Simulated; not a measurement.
# SiC: a line through an energy map, part 2 of 2

How does the energy of SiC (F-43m, No. 216; 4 atoms in the cell) vary with amplitude of mode 4 (365 cm⁻¹), at amplitude of mode 12 (830 cm⁻¹) = −0.059 Å?

DFT LDA, scalar-relativistic, plane waves, PAW.

## (9) The run at (−0.012 Å, −0.059 Å)

The COD entry's cell or inner coordinates are ideal or old and differ from later refinements, so a difference from it is no clean test against experiment.

The input, input.yaml:

```yaml
crystal:
  lattice:
    - [0.0, -2.1644105396, -2.1644105396]
    - [0.0, 2.1644105396, -2.1644105396]
    - [4.3288210792, 0.0, 0.0]
  atoms:
    - { symbol: Si, position: [0.5027721173, 0.5027721173, 0.5] }
    - { symbol: Si, position: [-0.0027721173, -0.0027721173, 0.0] }
    - { symbol: C, position: [0.0018766991, 0.4981233009, 0.2362780191] }
    - { symbol: C, position: [0.4981233009, 0.0018766991, 0.7637219809] }
basis:
  ecutwfc: 520.0
kpoints:
  mp_grid: { grid: [10, 10, 6] }
hamiltonian:
  xc: lda
  pseudopotentials: { kind: paw, paw: { folder: soft_1 } }
scf:
  occupations: { method: gaussian, width: 0.05 }
output:
  forces: true
  stress: true
  eigenvalues: true
  write_density: true
  write_potential: true
  elf: true
  volumetric_format: npy
```

The run is started by

```
$ dft run input.yaml --threads 1 --pin off --max-ram 2048MiB --backend cpu --events-out ev --progress --plain --runs-dir out
```

Standard output, cut to the lines that bear on the results:

```text
Warning: <dir> the record states the generating functional pbe (its physics header spells it `PBE`), which answers neither for hamiltonian.xc's functional nor for the lda family's — results may be inconsistent (PPs are generated against a specific XC)
[...]
Warning: RAYON_NUM_THREADS=1 ignored (pool sized by the plan → 1); use --threads N
[...]
Pseudopotentials: kind: paw
Pseudopotential: Si, paw, valence charge 4, recommended cutoff 420 eV (normal), <dir>
Pseudopotential: C, paw, valence charge 4, recommended cutoff 420 eV (normal), <dir>
Functional definition: SPW92
[...]
Crystal: 4 atoms, lattice volume = 40.558 Å³
Basis set: ecut = 520 eV, 1061 PW (Γ)
Bands: 12, of which v1, the nominal top of the filled ones, is band 8 counted from 1 (7 counted from 0)
Symmetry: 2 space group operations
Space group: C2 (ITA 5), of the structure as read, at distance tolerance 3.4e-5 Å
k-points: 172 of 600 (time reversal used)
[...]
SCF iter   1: F=—  HF=-1707.524798 eV  |F-HF|=—  |Δ(HF+E_count)|=         —  Δρ=1.42e-1  dr2=9.93e0  ethr=3.10e-3  ⟨swp⟩=6.0  Hψ=14803  notcnv=0
[...]
SCF iter   8: F=-1704.305975 eV  HF=-1704.305975 eV  |F-HF|=6.79e-10  |Δ(HF+E_count)|=   1.51e-9  Δρ=2.32e-6  dr2=1.26e-9  ethr=1.80e-10  ⟨swp⟩=6.1  Hψ=12446  notcnv=0
[...]
SCF converged after 8 iterations
Free energy (F): -1704.305975 eV
[...]
E sigma→0 (E₀):  -1704.305975 eV
Fermi energy:    10.157257 eV
[...]
--- Forces (eV/Å), atoms counted from 1 ---
  atom   1  Si     0.00000000     0.00000000     0.16141301
  atom   2  Si     0.00000000     0.00000000    -0.16791608
  atom   3  C      1.80265725     0.04564703     0.00325090
  atom   4  C     -1.80265725    -0.04564703     0.00325090
[...]
--- Stress (GPa, compression-positive) ---
       -0.171053      -0.112437       0.000000
       -0.112437       1.168516       0.000000
        0.000000       0.000000       1.160838
  P = ⅓ Tr σ = 0.7194 GPa (7.194 kbar)
--- Band table (eV; the first three rows and the last of 172) ---
  k-point 0: bands = ["-5.9887", "-0.7714", "1.6185", "6.2394", "6.2399", "9.3891", "9.5201", "9.5215", "10.9266", "13.7626", "15.9362", "16.8084"]
[...]
```

Wall time 5.7 s (1 thread of AMD EPYC 9R45 (Zen 5), shared host); peak memory 0.45 GiB.

Axes a, b and c in the maps are those of this run's conventional cell (a, b, c = 4.329, 4.329, 4.329 Å).

Density in a lattice plane of the grid's cell (edges 4.33 and 4.33 Å, at 0.003 of the third edge), which holds Si.

Ten even steps from '0' (0.05 e/Å³) to '9' (0.46 e/Å³):
```
235787642100000124578643
457998643210001234689865
678998754321112345789987
678898765443334456778877
556677777665556677776655
333456788887778887765433
112345689987678987653221
001124678875457887542110
000123577643234676532100
000113567532123576531100
000123567643234677532100
001124578875457887642110
112235678987678998654321
333456778887778888765433
555667777665556677777665
677887765443334456789887
678998754321112345789987
456898643210001234689975
234687542100000124678753
124677532100000123577642
```
Columns run along the first of these edges and rows up along the second, over one cell in 24 and 20 even steps from the bottom left corner. Atoms in the plane (fractional): Si at (0.50, 0.50), Si at (0.00, 0.00).

ELF in the same plane.

Ten even steps from '0' (0.02) to '9' (0.73):
```
433466532100000123555433
235788753210001134678653
357999865321112346799864
467999876543234567899875
456788888765456788887754
234567899976567999876532
112356899975457999764321
001235788753335788643100
000123566533433466532000
000013454334643345431000
000023566433433566532100
000134688753335788753210
112346799975457999865321
223567899976567999876543
445778888765456788888765
457899876543234567899976
346899764321112356899975
235687643110001235788753
433455532100000123566433
543344421000000012444334
```
Columns run along the first of these edges and rows up along the second, over one cell in 24 and 20 even steps from the bottom left corner. Atoms in the plane (fractional): Si at (0.50, 0.50), Si at (0.00, 0.00).

Both are smooth fields of the valence electrons: close to the nuclei they are not physical.

The highest ELF values outside the cores: 0.93 on the C–Si line, 0.8 Å from C.

On the map this point reads 110 meV.

## (10) The run at (0.000 Å, −0.059 Å)

The input, input.yaml:

```yaml
crystal:
  lattice:
    - [0.0, -2.1644105396, -2.1644105396]
    - [0.0, 2.1644105396, -2.1644105396]
    - [4.3288210792, 0.0, 0.0]
  atoms:
    - { symbol: Si, position: [0.5, 0.5, 0.5] }
    - { symbol: Si, position: [0.0, 0.0, 0.0] }
    - { symbol: C, position: [0.0, 0.5, 0.2362780191] }
    - { symbol: C, position: [0.5, 0.0, 0.7637219809] }
basis:
  ecutwfc: 520.0
kpoints:
  mp_grid: { grid: [10, 10, 6] }
hamiltonian:
  xc: lda
  pseudopotentials: { kind: paw, paw: { folder: soft_1 } }
scf:
  occupations: { method: gaussian, width: 0.05 }
output:
  forces: true
  stress: true
  eigenvalues: true
```

The run is started by

```
$ dft run input.yaml --threads 1 --pin off --max-ram 2048MiB --backend cpu --events-out ev --progress --plain --runs-dir out
```

Standard output, cut to the lines that bear on the results:

```text
[...]
SCF converged after 8 iterations
Free energy (F): -1704.308322 eV
[...]
E sigma→0 (E₀):  -1704.308322 eV
Fermi energy:    10.157255 eV
[...]
--- Forces (eV/Å), atoms counted from 1 ---
  atom   1  Si     0.00000000    -0.00000000    -0.00000000
  atom   2  Si     0.00000000     0.00000000    -0.00000000
  atom   3  C      1.80302624     0.00000000     0.00000000
  atom   4  C     -1.80302624    -0.00000000     0.00000000
[...]
--- Stress (GPa, compression-positive) ---
       -0.177208       0.000000       0.000000
        0.000000       1.174822       0.000000
        0.000000       0.000000       1.174822
  P = ⅓ Tr σ = 0.7241 GPa (7.241 kbar)
--- Band table (eV; the first three rows and the last of 84) ---
  k-point 0: bands = ["-5.9887", "-0.7713", "1.6183", "6.2391", "6.2391", "9.3903", "9.5201", "9.5201", "10.9266", "13.7626", "15.9393", "16.8075"]
[...]
```

Wall time 2.1 s (1 thread of AMD EPYC 9R45 (Zen 5), shared host); peak memory 0.4 GiB.

Energy on the map's scale: 107 meV.

## (11) Results

This closing draws on all 2 parts.

| amplitude of mode 4 (365 cm⁻¹), largest displacement (Å) | step | energy (meV) | slope (meV per Å) | pressure (GPa) | band gap on the k-mesh (eV) | largest force on an atom (eV/Å) |
| --- | --- | --- | --- | --- | --- | --- |
| −0.060 | 3 | 166 | −1951 | 0.608 | 1.225 | 1.808 |
| −0.048 | 4 | 145 | −1562 | 0.650 | 1.242 | 1.806 |
| −0.036 | 6 | 128 | −1173 | 0.682 | 1.255 | 1.805 |
| −0.024 | 8 | 117 | −782 | 0.705 | 1.266 | 1.804 |
| −0.012 | 9 | 110 | −391 | 0.719 | 1.272 | 1.803 |
| 0.000 | 10 | 107 | 0 | 0.724 | 1.274 | 1.803 |
| 0.012 | – | 110 | 391 | 0.719 | 1.272 | 1.803 |
| 0.024 | – | 117 | 782 | 0.705 | 1.266 | 1.804 |
| 0.036 | – | 128 | 1173 | 0.682 | 1.255 | 1.805 |
| 0.048 | – | 145 | 1562 | 0.650 | 1.242 | 1.806 |
| 0.060 | – | 166 | 1951 | 0.608 | 1.225 | 1.808 |

Energies count from the relaxed high-symmetry cell. Rows without a step come from runs not printed here or follow by symmetry. Slopes come from the forces (and the stress, where the cell changes), not from differences of energies.

| run | outcome |
| --- | --- |
| step 5, run with mp_grid.grid [7, 7, 4], ecutwfc left out (against step 4) | +1.9 meV/atom; the gap on the mesh goes from 1.24 to 1.38 eV |
| step 7, run with xc_grid 1, dispersion d3bjatm, accuracy high, ecutwfc left out (against step 6) | -287.2 meV/atom; the pressure goes from 0.7 to -3.6 GPa |

**Reading.** Along the line the energy is lowest at 0.000 Å, 107 meV from the zero. A fit to energies and slopes at the lowest point and its two neighbours puts the minimum at 0.0000 Å, with a curvature of about 33000 meV per Å². The highest point computed, at −0.060 Å, lies 59 meV above the lowest. This is one cut through a surface in two coordinates; the map's lowest point lies off it. With the other coordinates free, the energies away from the reference would be the same or lower.

These are semilocal Kohn-Sham gaps, which aren't the measured quantity. Such gaps usually fall short of the measured ones.
